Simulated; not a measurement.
# NaTl: stress in a strained cell

NaTl is deformed so: equal xx and yy strain of +2 %. What stress and forces result, by LAPW, PAW and all-electron datasets made for the crystal?

Program: an electronic-structure code. Level of theory: DFT PBEsol, scalar-relativistic. These are calculated values, not measurements.

## 1. The starting structure

Symmetry: Fd-3m, No. 227, cubic system. The conventional cell has a = 7.471 Å, b = 7.471 Å, c = 7.471 Å, α = 90.00°, β = 90.00°, γ = 90.00°. Na (site symmetry -43m) has 4 Na at 3.23 Å and 4 Tl at 3.23 Å in its first shell of neighbours. Tl (site symmetry -43m) is surrounded by 4 Na at 3.23 Å and 4 Tl at 3.23 Å.

Structure file:

```
Na Tl
1.0
     0.00000    3.73530    3.73530
     3.73530    0.00000    3.73530
     3.73530    3.73530    0.00000
Na Tl
2 2
Direct
  0.50000 0.50000 0.50000
  0.75000 0.75000 0.75000
  0.00000 0.00000 0.00000
  0.25000 0.25000 0.25000
```

Atoms are numbered in the order of the input: Na1, Na2, Tl3, Tl4.

## 2. The deformed structure

Space group Fd-3m before, I4_1/amd after.

## 3. All-electron LAPW

Input file input.yaml:

```yaml
crystal:
  lattice:
    - [0.0, 3.810006, 3.7353]
    - [3.810006, 0.0, 3.7353]
    - [3.810006, 3.810006, 0.0]
  atoms:
    - { symbol: Na, position: [0.5, 0.5, 0.5] }
    - { symbol: Na, position: [0.75, 0.75, 0.75] }
    - { symbol: Tl, position: [0.0, 0.0, 0.0] }
    - { symbol: Tl, position: [0.25, 0.25, 0.25] }
kpoints:
  mp_grid: { grid: [10, 10, 10] }
  band_path:
    path:
      - [0.0, 0.0, 0.0]
      - [0.0, 0.5, 0.5]
      - [0.25, 0.75, 0.5]
      - [0.0, 0.5, 0.0]
      - [0.0, 0.0, 0.0]
      - [0.5, 0.5, 0.0]
      - [0.38005, 0.61995, 0.0]
      - [-0.38005, 0.38005, 0.0]
      - [0.0, 0.0, 0.0]
    npoints: 5
scf:
  occupations: { method: fermi_dirac, width: 0.05 }
hamiltonian:
  xc: pbesol
  pseudopotentials: { kind: all_electron, lapw: { basis_error: 0.001 } }
output:
  forces: true
  stress: true
  eigenvalues: true
```

Started as:

```
$ dft run input.yaml --threads 1 --pin off --max-ram 4096MiB --backend cpu --events-out ev --progress --plain --runs-dir out
```

Output (excerpt; [...] marks lines left out):

```text
LAPW: plane waves up to 6.947 Å⁻¹, error target 1.0e-3 eV per atom; small_component_spin mean_spin; Na in spheres of 1.639 Å, 9 of its electrons in bands, Dirac shells []; Tl in spheres of 1.639 Å, 35 of its electrons in bands, Dirac shells []
[...]
Pseudopotentials: kind: all_electron
Pseudopotential: Na, LAPW, valence charge 9, Koelling and Harmon's equation, gaussian nucleus
Pseudopotential: Tl, LAPW, valence charge 35, Koelling and Harmon's equation, gaussian nucleus
Functional definition: PBEsol
[...]
Crystal: 4 atoms, lattice volume = 108.444 Å³
Basis set: ecut = 183.86237747752187 eV, 609 PW (Γ), exchange–correlation at level 2
Bands: 53, of which v1, the nominal top of the filled ones, is band 44 counted from 1 (43 counted from 0)
Symmetry: 16 space group operations
Space group: I41/amd (ITA 141), of the structure as read, at distance tolerance 4.8e-5 Å
k-points: 102 of 1000
[...]
SCF iter   1: F=—  HF=-1110075.289855 eV  |F-HF|=—  |Δ(HF+E_count)|=         —  Δρ=7.48e-3  dr2=1.33e-1  ethr=1.51e-4  ⟨swp⟩=3.0  Hψ=33796  notcnv=0
[...]
the basis was enlarged: its passes take 53.7 KiB over the memory plan, 1 of 1 planned eigensolver slots
[...]
SCF iter   8: F=-1110075.155964 eV  HF=-1110075.155964 eV  |F-HF|=4.66e-10  |Δ(HF+E_count)|=   4.26e-8  Δρ=1.36e-6  dr2=1.01e-9  ethr=4.74e-11  ⟨swp⟩=3.0  Hψ=16572  notcnv=0
[...]
NSCF: frozen V_eff on 41 k-points
SCF converged after 8 iterations
Free energy (F): -1110075.155964 eV
[...]
E sigma→0 (E₀):  -1110075.150395 eV
Entropy (-TS):   -0.011137 eV (-2.784 meV/atom)
Fermi energy:    9.831725 eV
[...]
--- Forces (eV/Å), atoms counted from 1 ---
  atom   1  Na     0.00000000     0.00000000     0.00000000
  atom   2  Na    -0.00000000     0.00000000     0.00000000
  atom   3  Tl     0.00000000    -0.00000000     0.00000000
  atom   4  Tl     0.00000000    -0.00000000     0.00000000
[...]
--- Stress (GPa, compression-positive) ---
       -0.756123       0.000000       0.000000
        0.000000      -0.756123       0.000000
        0.000000       0.000000      -0.666611
  P = ⅓ Tr σ = -0.7263 GPa (-7.263 kbar)
--- Band table (eV; the first three rows and the last of 102) ---
[...]
```

It took 50 s on 1 thread of Intel Xeon 6975P-C (Granite Rapids), shared host; peak memory 0.93 GiB.

This run gives: pressure -0.73 GPa; no gap.

## 4. PAW on the default files

Input file input.yaml:

```yaml
crystal:
  lattice:
    - [0.0, 3.810006, 3.7353]
    - [3.810006, 0.0, 3.7353]
    - [3.810006, 3.810006, 0.0]
  atoms:
    - { symbol: Na, position: [0.5, 0.5, 0.5] }
    - { symbol: Na, position: [0.75, 0.75, 0.75] }
    - { symbol: Tl, position: [0.0, 0.0, 0.0] }
    - { symbol: Tl, position: [0.25, 0.25, 0.25] }
kpoints:
  mp_grid: { grid: [10, 10, 10] }
scf:
  occupations: { method: fermi_dirac, width: 0.05 }
hamiltonian:
  xc: pbesol
  pseudopotentials: { kind: paw }
output:
  forces: true
  stress: true
  eigenvalues: true
  efg: { contact_densities: true }
```

Started as:

```
$ dft run input.yaml --threads 1 --pin off --max-ram 4096MiB --backend cpu --events-out ev --progress --plain --runs-dir out
```

Output (excerpt; [...] marks lines left out):

```text
Tl: output.efg is read without spin–orbit coupling, which moves field gradients at and beside such atoms by some per cent and up to a factor of two; PAW files take it under magnetization.noncollinear and magnetization.spin_orbit
[...]
Pseudopotentials: kind: paw
Pseudopotential: Na, paw, valence charge 9, recommended cutoff 420 eV (normal)
Pseudopotential: Tl, paw, valence charge 13, recommended cutoff 420 eV (normal)
[... 1 set-up line as earlier in the session ...]
[...]
Crystal: 4 atoms, lattice volume = 108.444 Å³
Basis set: ecut = 420 eV, 2101 PW (Γ), exchange–correlation on 72×72×80 points (8 copies of the dense FFT grid, shifted against one another)
Bands: 27, of which v1, the nominal top of the filled ones, is band 22 counted from 1 (21 counted from 0)
[... 2 set-up lines as earlier in the session ...]
k-points: 102 of 1000
[...]
--- Stress (GPa, compression-positive) ---
       -0.755870       0.000000       0.000000
        0.000000      -0.755870       0.000000
        0.000000       0.000000      -0.666654
  P = ⅓ Tr σ = -0.7261 GPa (-7.261 kbar)
--- PAW observables at the nuclei: V_zz in 10²¹ V/m², potentials from the cell's mean, atoms counted from 1 ---
  atom   1  Na V_zz =    -0.041984   η = 0.0000   by run symmetry: allowed
            electrostatic potential = -979.481004 V   contact ρ = 5877.585016 e/Å³
  atom   2  Na V_zz =    -0.041984   η = 0.0000   by run symmetry: allowed
            electrostatic potential = -979.481004 V   contact ρ = 5877.585016 e/Å³
  atom   3  Tl V_zz =    -0.425244   η = 0.0000   by run symmetry: allowed
            electrostatic potential = -17129.722452 V   contact ρ = 15264441.299043 e/Å³
  atom   4  Tl V_zz =    -0.425244   η = 0.0000   by run symmetry: allowed
            electrostatic potential = -17129.722452 V   contact ρ = 15264441.299043 e/Å³
--- Band table (eV; the first three rows and the last of 102) ---
[... band rows left out ...]
[...]
```

Wall time 8 s (1 thread of Intel Xeon 6975P-C (Granite Rapids), shared host); peak memory 0.61 GiB.

Result: pressure -0.73 GPa; no gap; Vzz Na1 -0.04 (η = 0.00), Tl3 -0.43 (η = 0.00) (10²¹ V/m²).

## 5. All-electron PAW on datasets made for the crystal

Changes to input.yaml since step 4:

```diff
@@ -16,3 +16,3 @@
   xc: pbesol
-  pseudopotentials: { kind: paw }
+  pseudopotentials: { kind: all_electron, datasets: crystal }
 output:
```

Started as:

```
$ dft run input.yaml --threads 1 --pin off --max-ram 4096MiB --backend cpu --events-out ev --progress --plain --runs-dir out
```

Output (excerpt; [...] marks lines left out):

```text
[...]
Tl: output.efg is read without spin–orbit coupling, which moves field gradients at and beside such atoms by some per cent and up to a factor of two; PAW files take it under magnetization.noncollinear and magnetization.spin_orbit
[...]
[... 1 set-up line as earlier in the session ...]
Pseudopotential: Na, paw, valence charge 9, recommended cutoff 240 eV (normal), Koelling and Harmon's equation, gaussian nucleus
Pseudopotential: Tl, paw, valence charge 13, recommended cutoff 240 eV (normal), Koelling and Harmon's equation, gaussian nucleus
[... 1 set-up line as earlier in the session ...]
[...]
Crystal: 4 atoms, lattice volume = 108.444 Å³
Basis set: ecut = 240 eV, 925 PW (Γ), exchange–correlation on 54×54×60 points (8 copies of the dense FFT grid, shifted against one another)
Bands: 27, of which v1, the nominal top of the filled ones, is band 22 counted from 1 (21 counted from 0)
[...]
--- Stress (GPa, compression-positive) ---
       -0.757807       0.000000       0.000000
        0.000000      -0.757807       0.000000
        0.000000       0.000000      -0.668476
  P = ⅓ Tr σ = -0.7280 GPa (-7.280 kbar)
--- PAW observables at the nuclei: V_zz in 10²¹ V/m², potentials from the cell's mean, atoms counted from 1 ---
  atom   1  Na V_zz =    -0.040076   η = 0.0000   by run symmetry: allowed
            electrostatic potential = -978.480483 V   contact ρ = 5880.407193 e/Å³
  atom   2  Na V_zz =    -0.040076   η = 0.0000   by run symmetry: allowed
            electrostatic potential = -978.480483 V   contact ρ = 5880.407193 e/Å³
  atom   3  Tl V_zz =    -0.413616   η = 0.0000   by run symmetry: allowed
            electrostatic potential = -17126.786195 V   contact ρ = 15254226.308101 e/Å³
  atom   4  Tl V_zz =    -0.413616   η = 0.0000   by run symmetry: allowed
            electrostatic potential = -17126.786195 V   contact ρ = 15254226.308101 e/Å³
--- Band table (eV; the first three rows and the last of 102) ---
[... band rows left out ...]
[...]
```

Run time: 22 s. Hardware: 1 thread of Intel Xeon 6975P-C (Granite Rapids), shared host; peak memory 0.9 GiB.

Result: pressure -0.73 GPa; no gap; Vzz Na1 -0.04 (η = 0.00), Tl3 -0.41 (η = 0.00) (10²¹ V/m²).

## 6. Side by side

Stress (GPa, compression positive):

| method | xx | yy | zz | yz | xz | xy |
| --- | --- | --- | --- | --- | --- | --- |
| LAPW | -0.76 | -0.76 | -0.67 | 0.00 | 0.00 | 0.00 |
| PAW | -0.76 | -0.76 | -0.67 | 0.00 | 0.00 | 0.00 |
| crystal datasets | -0.76 | -0.76 | -0.67 | 0.00 | 0.00 | 0.00 |

| method | pressure (GPa) | Vzz Na1 (10²¹ V/m²) | Vzz Tl3 (10²¹ V/m²) | SCF cycles, by the record's count |
| --- | --- | --- | --- | --- |
| LAPW | -0.73 | – | – | 8 |
| PAW | -0.73 | -0.04 | -0.43 | 7 |
| crystal datasets | -0.73 | -0.04 | -0.41 | 9 |

## 7. Outcome

| quantity | value |
| --- | --- |
| pressure | LAPW -0.73, PAW -0.73, crystal datasets -0.73 GPa |
| largest shear or deviatoric stress (LAPW) | 0.06 GPa |

What this shows: The largest part of the stress beyond the pressure is 0.06 GPa in size, in the zz component; the atoms are carried along and not relaxed. No run of the undeformed cell stands beside it, so pressure and stress hold what the given cell had before the change, as far as its symmetry allows. PAW: stress within 0.01 GPa of LAPW. Crystal datasets: stress within 0.01 GPa of LAPW. Spin-orbit coupling is left out, though the cell holds Tl; in elements this heavy it can shift bands and gaps by tenths of an eV.
